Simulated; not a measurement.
# InP3: Sn on a In site, part 2 of 3

What does Sn on a In site do to the electrons of InP3 (R-3m host)? The defect is relaxed in a supercell and its densities are compared with the perfect crystal's.

DFT PBE, scalar-relativistic, plane waves, PAW. The steps go on from the part before.

## 4. The neutral defect

The input, input.yaml:

```yaml
crystal:
  lattice:
    - [7.449, 4.300682, 6.59]
    - [-7.449, 4.300682, 6.59]
    - [0.0, -8.601364, 6.59]
  atoms:
    - { symbol: Sn, position: [0.1331582395, 0.1332376666, 0.1334018156], spin: 0.2 }
    - { symbol: In, position: [0.1380684827, 0.1380154146, 0.6367542774] }
    - { symbol: In, position: [0.1380444058, 0.636433528, 0.1379461136] }
    - { symbol: In, position: [0.1375348738, 0.6376249394, 0.6375160084] }
    - { symbol: In, position: [0.6365379665, 0.1380830191, 0.1381344906] }
    - { symbol: In, position: [0.6376351754, 0.1374602808, 0.6376417531] }
    - { symbol: In, position: [0.6374768137, 0.637584102, 0.1377526677] }
    - { symbol: In, position: [0.637216205, 0.6371629869, 0.6374852435] }
    - { symbol: In, position: [0.3628933884, 0.3629281996, 0.3629612147] }
    - { symbol: In, position: [0.3640591652, 0.36406548, 0.8627361364] }
    - { symbol: In, position: [0.3641856785, 0.8626720814, 0.3642433399] }
    - { symbol: In, position: [0.3638239723, 0.8625714661, 0.8628713467] }
    - { symbol: In, position: [0.8626761475, 0.3641156618, 0.3641516001] }
    - { symbol: In, position: [0.8625912689, 0.3639468334, 0.8627245891] }
    - { symbol: In, position: [0.8626814195, 0.8626732078, 0.3640064748] }
    - { symbol: In, position: [0.8624849986, 0.8625216671, 0.8625435406] }
    - { symbol: P, position: [0.3975806345, 0.1210185636, 0.3977834377] }
    - { symbol: P, position: [0.3957231345, 0.1212032386, 0.8971374163] }
    - { symbol: P, position: [0.397728011, 0.6208236295, 0.3979250727] }
    - { symbol: P, position: [0.3979574643, 0.621179661, 0.8982811757] }
    - { symbol: P, position: [0.897040614, 0.1211854229, 0.3959572448] }
    - { symbol: P, position: [0.8972973948, 0.1217803028, 0.8973915137] }
    - { symbol: P, position: [0.898154641, 0.621180998, 0.3979451208] }
    - { symbol: P, position: [0.8985884053, 0.6206911221, 0.8986849084] }
    - { symbol: P, position: [0.3975925598, 0.3976752832, 0.121068313] }
    - { symbol: P, position: [0.3976736752, 0.3976683187, 0.6209850211] }
    - { symbol: P, position: [0.3959344744, 0.8971344811, 0.1213515389] }
    - { symbol: P, position: [0.397898834, 0.8982773274, 0.6214224752] }
    - { symbol: P, position: [0.8969927538, 0.3959170225, 0.121253713] }
    - { symbol: P, position: [0.8982912786, 0.3978474244, 0.6212851364] }
    - { symbol: P, position: [0.897235366, 0.8972365035, 0.1218336534] }
    - { symbol: P, position: [0.8986935038, 0.8986089236, 0.6207900483] }
    - { symbol: P, position: [0.1209524935, 0.3975350821, 0.3975972658] }
    - { symbol: P, position: [0.1211637086, 0.3957794912, 0.8970276349] }
    - { symbol: P, position: [0.1212395235, 0.8970747287, 0.3959786002] }
    - { symbol: P, position: [0.1216738629, 0.8973809112, 0.8974578661] }
    - { symbol: P, position: [0.6208693892, 0.3976806034, 0.3978812954] }
    - { symbol: P, position: [0.6211828811, 0.3978926467, 0.8983406372] }
    - { symbol: P, position: [0.6211962452, 0.8982184353, 0.3980289194] }
    - { symbol: P, position: [0.6206299484, 0.8986361056, 0.8987730862] }
    - { symbol: P, position: [0.102049323, 0.3766671482, 0.1020763953], spin: 0.2 }
    - { symbol: P, position: [0.1029275917, 0.3793721637, 0.602314443] }
    - { symbol: P, position: [0.1015965392, 0.8783847558, 0.1017974019] }
    - { symbol: P, position: [0.1031144487, 0.8806220698, 0.6010787039] }
    - { symbol: P, position: [0.6022914538, 0.3794006787, 0.1029800843] }
    - { symbol: P, position: [0.6023307924, 0.3793391746, 0.6025315096] }
    - { symbol: P, position: [0.6010511995, 0.8806030832, 0.1032102652] }
    - { symbol: P, position: [0.6025682555, 0.87970164, 0.6027334313] }
    - { symbol: P, position: [0.3765833987, 0.1022098435, 0.1022186919], spin: 0.2 }
    - { symbol: P, position: [0.3794337483, 0.1029019048, 0.6025121757] }
    - { symbol: P, position: [0.3793759788, 0.6023543258, 0.1028868457] }
    - { symbol: P, position: [0.3794263284, 0.6023272964, 0.6025731688] }
    - { symbol: P, position: [0.8784039101, 0.1015674957, 0.1016983676] }
    - { symbol: P, position: [0.880673485, 0.10308776, 0.6010551822] }
    - { symbol: P, position: [0.880490208, 0.6010488205, 0.1031383641] }
    - { symbol: P, position: [0.879721064, 0.6025108847, 0.6026030195] }
    - { symbol: P, position: [0.1021208352, 0.1021314204, 0.3767461901], spin: 0.2 }
    - { symbol: P, position: [0.1016451261, 0.1016996055, 0.8785696364] }
    - { symbol: P, position: [0.1027850311, 0.6022323178, 0.3793477814] }
    - { symbol: P, position: [0.1030292484, 0.6008641795, 0.8805998581] }
    - { symbol: P, position: [0.6023049744, 0.1028477923, 0.3795293273] }
    - { symbol: P, position: [0.6008317662, 0.1030821229, 0.8807406666] }
    - { symbol: P, position: [0.6023632708, 0.6023293524, 0.3795460564] }
    - { symbol: P, position: [0.6026081634, 0.6025812143, 0.8799269158] }
magnetization:
  spin_polarized: true
basis:
  ecutwfc: 420
  fft_grid_basis: typed
kpoints:
  mp_grid: { grid: [3, 3, 3] }
hamiltonian:
  xc: pbe
  pseudopotentials: { kind: paw }
scf:
  occupations: { method: gaussian, width: 0.05 }
output:
  forces: true
  stress: false
  eigenvalues: true
  bader: true
  write_density: true
  volumetric_format: npy
  populations: true
```

On the command line:

```console
> dft run input.yaml --threads 8 --pin off --max-ram 16384MiB --backend cpu --events-out ev --progress --plain --runs-dir out
```

Log:

```text
Warning: RAYON_NUM_THREADS=8 ignored (pool sized by the plan → 8); use --threads N
Engine: dft, aarch64-unknown-linux-gnu
Pseudopotentials: kind: paw
Pseudopotential: Sn, paw, valence charge 14, recommended cutoff 420 eV (normal), Sn.paw
Pseudopotential: In, paw, valence charge 13, recommended cutoff 420 eV (normal), In.paw
Pseudopotential: P, paw, valence charge 5, recommended cutoff 420 eV (normal), P.paw
Functional definition: PBE
  parameter kappa = 0.804
  parameter beta = 0.06672455060314922
  exchange = pbe_x(kappa = kappa, mu = beta*pi^2/3)
  correlation = pbe_c(beta = beta)
Crystal: 64 atoms, lattice volume = 1266.695 Å³
Basis set: ecut = 420 eV, 24701 PW (Γ), exchange–correlation on 150×150×150 points (8 copies of the dense FFT grid, shifted against one another)
Bands: 289, of which v1, the nominal top of the filled ones, is band 225 counted from 1 (224 counted from 0)
Symmetry: 1 space group operations
Space group: P1 (ITA 1), of the structure as read, at distance tolerance 1.1e-4 Å
Magnetic group: BNS 1.1 (UNI 1), of the structure as read, at distance tolerance 1.1e-4 Å
k-points: 14 of 27 (time reversal used)
Non-local potential: Sn, projectors of the file, l = 0: 2, l = 1: 2, l = 2: 2, l = 3: 2
Non-local potential: In, projectors of the file, l = 0: 2, l = 1: 2, l = 2: 2, l = 3: 2
Non-local potential: P, projectors of the file, l = 0: 2, l = 1: 2, l = 2: 2
PAW form: soft (Blöchl's): semilocal exchange-correlation on the pseudo side does not see the compensation charge
PAW one-centre angular grid: Sn, 590 points (default); XC on 64 Gauss nodes
PAW one-centre angular grid: In, 590 points (default); XC on 64 Gauss nodes
PAW one-centre angular grid: P, 110 points (default); XC on 64 Gauss nodes
Initial density: superposition of atomic densities (chi_scale 0.1, normalization cell)
Starting moments: Σ|m| = 0.8 μB on 4 of 64 sites
Initial wavefunctions: pseudopotential atomic-orbital guess
Functional: x = pbe(κ = 0.804, μ = 0.2195149727645171), c = pbe(β = 0.06672455060314922)
SCF iter   1: F=—  HF=-126275.185281 eV  |F-HF|=—  |Δ(HF+E_count)|=         —  Δρ=1.91e-2 (↑1.90e-2 ↓1.91e-2)  dr2=2.29e1  dr2_m=3.82e-2  M=0.031 μB ∫|m|=0.167 μB  β_m=0.30  ethr=3.10e-3  ⟨swp⟩=8.2  Hψ=40629  notcnv=0  defer=360
preconditioner: auto → Resta (q_TF=auto, 2.295 Å⁻¹)  ε∞=4.8  [insulator: Δε(μ)=0.414 eV  Ē_g=11.411 eV  σ=0.050 eV  W_gap=0.58  n_scr=256 (ndim 8)  ℏωp=22.1 eV  f_vac=0.000  D(μ)=6.94/eV (n_scr^D=20)  ε∞_Penn≈4.8]
spin=Collinear: Resta preconditioning applied to the charge; magnetization (m = ρ↑ − ρ↓) channel mixes plain (no charge-response kernel on spin).
SCF iter   2: F=—  HF=-126271.698297 eV  |F-HF|=—  |Δ(HF+E_count)|=    3.49e0  Δρ=1.39e-2 (↑1.38e-2 ↓1.39e-2)  dr2=1.04e1  dr2_m=1.97e-2  M=0.007 μB ∫|m|=0.141 μB  β_m=0.30  ethr=3.10e-3  ⟨swp⟩=2.0  Hψ=9454  notcnv=0  defer=1463
SCF iter   3: F=—  HF=-126269.626066 eV  |F-HF|=—  |Δ(HF+E_count)|=    2.07e0  Δρ=4.06e-3 (↑3.92e-3 ↓4.06e-3)  dr2=6.19e-1  dr2_m=1.02e-2  M=0.003 μB ∫|m|=0.111 μB  β_m=0.30  ethr=2.33e-3  ⟨swp⟩=3.0  Hψ=10070  notcnv=0  defer=1625
[... 5 lines left out ...]
spin-set hold released at iteration 7 (site moments contracting): the magnetisation degrees of freedom join the quasi-Newton model from the next iteration; the mixer history was flushed
[... 4 lines left out ...]
SCF iter  12: F=—  HF=-126269.574370 eV  |F-HF|=—  |Δ(HF+E_count)|=   3.63e-7  Δρ=1.24e-6 (↑1.24e-6 ↓9.94e-7)  dr2=1.82e-7  dr2_m=5.00e-9  M=0.000 μB ∫|m|=0.000 μB  β_m=0.84  ethr=5.35e-10  ⟨swp⟩=2.2  Hψ=9856  notcnv=0  defer=1656
SCF iter  13: F=—  HF=-126269.574370 eV  |F-HF|=—  |Δ(HF+E_count)|=   9.71e-9  Δρ=5.19e-7 (↑4.10e-7 ↓5.19e-7)  dr2=3.01e-8  dr2_m=9.79e-10  M=0.000 μB ∫|m|=0.000 μB  β_m=0.83  ethr=2.23e-11  ⟨swp⟩=15.4  Hψ=48913  notcnv=0
SCF iter  14: F=-126269.574370 eV  HF=-126269.574370 eV  |F-HF|=8.73e-11  |Δ(HF+E_count)|=   2.66e-9  Δρ=1.66e-7 (↑1.41e-7 ↓1.66e-7)  dr2=1.49e-9  dr2_m=1.14e-10  M=0.000 μB ∫|m|=0.000 μB  ethr=6.69e-12  ⟨swp⟩=3.0  Hψ=15306  notcnv=0
[... 117 lines left out ...]
    19      P      4.9823    -0.0000
    20      P      4.9932     0.0000
    21      P      4.9925     0.0000
    22      P      4.9825    -0.0000
    23      P      4.9821    -0.0000
    24      P      4.9881    -0.0000
    25      P      4.9821     0.0000
    26      P      4.9931     0.0000
    27      P      4.9827    -0.0000
    28      P      4.9932     0.0000
    29      P      4.9826    -0.0000
    30      P      4.9925     0.0000
    31      P      4.9821    -0.0000
    32      P      4.9881    -0.0000
    33      P      4.9932     0.0000
    34      P      4.9932     0.0000
    35      P      4.9924     0.0000
    36      P      4.9822     0.0000
    37      P      4.9825    -0.0000
    38      P      4.9825    -0.0000
    39      P      4.9821    -0.0000
    40      P      4.9789    -0.0000
    41      P      4.9819     0.0000
    42      P      4.9865     0.0000
    43      P      4.9791     0.0000
    44      P      4.9818     0.0000
    45      P      4.9828    -0.0000
    46      P      4.9793     0.0000
    47      P      4.9817    -0.0000
    48      P      4.9792    -0.0000
    49      P      4.9818     0.0000
    50      P      4.9817     0.0000
    51      P      4.9826    -0.0000
    52      P      4.9862     0.0000
    53      P      4.9792     0.0000
    54      P      4.9795     0.0000
    55      P      4.9817    -0.0000
    56      P      4.9790    -0.0000
    57      P      4.9862     0.0000
    58      P      4.9819     0.0000
    59      P      4.9793     0.0000
    60      P      4.9818     0.0000
    61      P      4.9793     0.0000
    62      P      4.9827    -0.0000
    63      P      4.9816    -0.0000
  spilling = 0.007199 (of n_electrons = 449.000000)
--- Bader charges: 64 sites ---
  site symbol  charge [e]  shift [e]    m [muB]
     0     Sn      0.9713     0.0012     0.0000
     1     In      0.8970     0.0015     0.0000
     2     In      0.8972     0.0015     0.0000
     3     In      0.9012     0.0014     0.0000
     4     In      0.8971     0.0015     0.0000
     5     In      0.9013     0.0014     0.0000
     6     In      0.9013     0.0014     0.0000
     7     In      0.9030     0.0014     0.0000
     8     In      0.8996     0.0015     0.0000
     9     In      0.9008     0.0014     0.0000
    10     In      0.9009     0.0014     0.0000
    11     In      0.9030     0.0015     0.0000
    12     In      0.9009     0.0014     0.0000
    13     In      0.9031     0.0015     0.0000
    14     In      0.9032     0.0015     0.0000
    15     In      0.9043     0.0015     0.0000
    16      P     -0.3049     0.0005     0.0000
    17      P     -0.3019     0.0002     0.0000
    18      P     -0.3017     0.0005     0.0000
    19      P     -0.3045     0.0005     0.0000
    20      P     -0.3021     0.0002     0.0000
    21      P     -0.2995     0.0002     0.0000
    22      P     -0.3046     0.0005     0.0000
    23      P     -0.3037     0.0005     0.0000
    24      P     -0.3050     0.0005     0.0000
    25      P     -0.3013     0.0005     0.0000
    26      P     -0.3023     0.0002     0.0000
    27      P     -0.3046     0.0005     0.0000
    28      P     -0.3022     0.0002     0.0000
    29      P     -0.3047     0.0005     0.0000
    30      P     -0.2992     0.0002     0.0000
    31      P     -0.3037     0.0005     0.0000
    32      P     -0.3050     0.0005     0.0000
    33      P     -0.3020     0.0002     0.0000
    34      P     -0.3020     0.0002     0.0000
    35      P     -0.2996     0.0002     0.0000
    36      P     -0.3016     0.0005     0.0000
    37      P     -0.3045     0.0005     0.0000
    38      P     -0.3047     0.0005     0.0000
    39      P     -0.3036     0.0005     0.0000
    40      P     -0.2934     0.0010     0.0000
    41      P     -0.3019     0.0005     0.0000
    42      P     -0.3055     0.0008     0.0000
    43      P     -0.2977     0.0004     0.0000
    44      P     -0.3021     0.0005     0.0000
    45      P     -0.3041     0.0005     0.0000
    46      P     -0.2977     0.0004     0.0000
    47      P     -0.3031     0.0005     0.0000
    48      P     -0.2932     0.0010     0.0000
    49      P     -0.3020     0.0005     0.0000
    50      P     -0.3022     0.0005     0.0000
    51      P     -0.3040     0.0005     0.0000
    52      P     -0.3057     0.0008     0.0000
    53      P     -0.2977     0.0004     0.0000
    54      P     -0.2977     0.0004     0.0000
    55      P     -0.3030     0.0005     0.0000
    56      P     -0.2931     0.0010     0.0000
    57      P     -0.3054     0.0008     0.0000
    58      P     -0.3022     0.0005     0.0000
    59      P     -0.2980     0.0004     0.0000
    60      P     -0.3022     0.0005     0.0000
    61      P     -0.2978     0.0004     0.0000
    62      P     -0.3041     0.0005     0.0000
    63      P     -0.3027     0.0005     0.0000
  estimated error of the sums over rays = 4.5e-4 e
```

Run time: 15 min. Hardware: 8 threads of Arm Neoverse V1, shared host; peak memory 14 GiB.

Density of the defect cell less that of the perfect one in a lattice plane of the grid's cell (edges 10.84 and 10.84 Å, at 0.133 of the third edge), which holds Sn and In and P.

Values in e/Å³, 12 rows by 12 columns:
```
-0.01  0.00 -0.01  0.00  0.01  0.03 -0.01 -0.02  0.00  0.00  0.00  0.01
 0.00  0.00  0.00  0.00  0.03  0.00 -0.01  0.01 -0.01  0.00  0.01  0.00
 0.00  0.00  0.00  0.00  0.00  0.00  0.00  0.00 -0.01  0.00  0.00  0.00
 0.00 -0.09 -0.10  0.00  0.01  0.01  0.00  0.01 -0.03 -0.01 -0.01  0.00
 0.01  0.02  0.12  0.01  0.00  0.00  0.00  0.01  0.01  0.00  0.01 -0.02
 0.00 -0.02 -0.01  0.00  0.00 -0.01  0.00  0.00  0.00  0.00 -0.01 -0.01
-0.03  0.01 -0.01  0.00  0.00  0.01 -0.01  0.00  0.01  0.00  0.00  0.03
 0.01 -0.02  0.01  0.00  0.01  0.00  0.00  0.00  0.01  0.00  0.02  0.01
 0.01  0.03  0.00  0.00  0.00  0.00  0.00  0.01  0.00  0.00  0.00  0.00
 0.03  0.30 -0.89  0.00  0.01  0.00 -0.01  0.15 -0.12 -0.01  0.00 -0.01
 0.03  0.40  0.25  0.03 -0.02  0.02 -0.02  0.03 -0.10  0.00  0.00  0.00
 0.00  0.03  0.03  0.01  0.01 -0.03  0.00  0.01  0.00  0.00  0.00 -0.01
```
Columns run along the first of these edges and rows up along the second, over one cell in 12 and 12 even steps from the bottom left corner. Atoms in the plane (fractional): Sn at (0.13, 0.13), In at (0.14, 0.64), In at (0.64, 0.14), In at (0.64, 0.64), P at (0.40, 0.40), P at (0.40, 0.90), P at (0.90, 0.40), P at (0.90, 0.90).

## 5. Energy-resolved densities of the defect cell

Changes to input.yaml since step 4:

```diff
@@ -6,3 +6,3 @@
   atoms:
-    - { symbol: Sn, position: [0.1331582395, 0.1332376666, 0.1334018156], spin: 0.2 }
+    - { symbol: Sn, position: [0.1331582395, 0.1332376666, 0.1334018156] }
     - { symbol: In, position: [0.1380684827, 0.1380154146, 0.6367542774] }
@@ -46,3 +46,3 @@
     - { symbol: P, position: [0.6206299484, 0.8986361056, 0.8987730862] }
-    - { symbol: P, position: [0.102049323, 0.3766671482, 0.1020763953], spin: 0.2 }
+    - { symbol: P, position: [0.102049323, 0.3766671482, 0.1020763953] }
     - { symbol: P, position: [0.1029275917, 0.3793721637, 0.602314443] }
@@ -54,3 +54,3 @@
     - { symbol: P, position: [0.6025682555, 0.87970164, 0.6027334313] }
-    - { symbol: P, position: [0.3765833987, 0.1022098435, 0.1022186919], spin: 0.2 }
+    - { symbol: P, position: [0.3765833987, 0.1022098435, 0.1022186919] }
     - { symbol: P, position: [0.3794337483, 0.1029019048, 0.6025121757] }
@@ -62,3 +62,3 @@
     - { symbol: P, position: [0.879721064, 0.6025108847, 0.6026030195] }
-    - { symbol: P, position: [0.1021208352, 0.1021314204, 0.3767461901], spin: 0.2 }
+    - { symbol: P, position: [0.1021208352, 0.1021314204, 0.3767461901] }
     - { symbol: P, position: [0.1016451261, 0.1016996055, 0.8785696364] }
@@ -82,2 +82,3 @@
   occupations: { method: gaussian, width: 0.05 }
+  n_extra_bands: 23
 output:
@@ -86,5 +87,20 @@
   eigenvalues: true
-  bader: true
-  write_density: true
+  bader: false
+  write_density: false
   volumetric_format: npy
   populations: true
+  band_densities:
+    - { e_range: [-0.25, 0.25] }
+    - { e_range: [-1.2, 0.0] }
+    - { e_range: [0.0, 1.2] }
+  dos:
+    e_range: [-30, 8]
+    de: 0.02
+    method: { smearing: { sigma: 0.03, scheme: gaussian } }
+    projected: { site_lists: { In: [In], P: [P], Sn: [Sn] } }
+checkpoint:
+  read: start.run
+  write: ck
+  compress: false
+  write_wavefunctions: false
+  write_every: 100000
```

On the command line:

```console
> dft run input.yaml --threads 8 --pin off --max-ram 16384MiB --backend cpu --events-out ev --progress --plain --runs-dir out
```

Log (excerpt; [...] marks lines left out):

```text
Warning: checkpoint.read: spin seed differs: saved 99256a012509…, current ec00cef56297…; the loaded state replaces the seed-built initial guess (but the starting_ns of a DFT+U solve that opens without the state's occupation matrices), so the run may converge into the producing seed's [...]
Warning: RAYON_NUM_THREADS=8 ignored (pool sized by the plan → 8); use --threads N
scf.n_extra_bands = 23 over 225 filled bands (N_el = 449.0): the run solves 248 bands
[...]
[... 2 set-up lines as earlier in the session ...]
[...]
    56      P      4.9790    -0.0000
    57      P      4.9862     0.0000
    58      P      4.9819     0.0000
    59      P      4.9793     0.0000
    60      P      4.9818     0.0000
    61      P      4.9793     0.0000
    62      P      4.9827    -0.0000
    63      P      4.9816    -0.0000
  spilling = 0.007199 (of n_electrons = 449.000000)
--- Band densities, each state counted as filled ---
  window                                       electrons  max residual (eV)  cut levels
  e_range: [-0.25, 0.25]             0.962963 + 0.962963             1.1e-6           0
  e_range: [-1.2, 0]               15.851852 + 15.851852             3.4e-6           0
  e_range: [0, 1.2]                  5.037037 + 5.037037             1.7e-6           0
```

Wall time 17 min (8 threads of Arm Neoverse V1, shared host); peak memory 14 GiB.

A state near the Fermi level.

The state is spread through the supercell, as for a shallow or band-like state: about 10 % lies on the atoms within 3.2 Å of the site, which are 10 % of all atoms. Its character is P 3p (75 %) and In 5p (10 %). The perfect supercell's gap is 0.0 eV at this level.

[end of part 2 of 3]
